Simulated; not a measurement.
The system is FeB2.

```
CELL_PARAMETERS angstrom
3.04500 0.00000 0.00000
-1.52250 2.63705 0.00000
0.00000 0.00000 3.03500
ATOMIC_POSITIONS crystal
Fe 0.00000 0.00000 0.00000
B 0.66667 0.33333 0.50000
B 0.33333 0.66667 0.50000
```

Base run:

```yaml
Program: an electronic-structure code
Functional: LDA
Potentials_or_basis: built-in PAW
Cutoff: "420 eV (not typed: the program's choice for these potentials)"
k_mesh: 10 × 10 × 9
Occupations: fermi-dirac, width 0.05 eV
Spin: collinear spin, ferromagnetic start
Starting_moments: "[3.0, 0.0, 0.0] μB"
```

Its results: band gap on the k mesh none (metal or under the smearing width); pressure -30.2 GPa; net moment 1.55 μB per cell; site moments Fe +1.46; B +0.02 μB.

**Question.** The run is repeated on the same cell with these changes: functional from LDA to PBE; occupations from fermi-dirac, width 0.05 eV to gaussian, width 0.029 eV. What comes out?

**Answer.** Band gap on the k mesh none (metal or under the smearing width); pressure -10.8 GPa; net moment 2.43 μB per cell; site moments Fe +2.23; B +0.06 μB.

Caveats: a cell with one magnetic atom can't hold antiferromagnetic order, which such compounds often take; the pressure on the cell as given is tens of GPa (some runs); the PAW data sets come from PBE, with cores solved anew for the run's functional, which leaves a small shift of forces and pressure (some runs).

Wall time of the runs with 3 atoms in the input: PBE single point, 8.1 s; LDA band structure, 13 s. They ran on 2 threads of Intel Xeon at 2.5 GHz (Skylake/Cascade Lake). Launch command: `dft run input.yaml --threads 2 --pin off --max-ram 5632MiB --backend cpu --events-out ev --progress --plain --runs-dir out`. Each time covers all that its run computed. The hosts were shared, and the program was a development build.
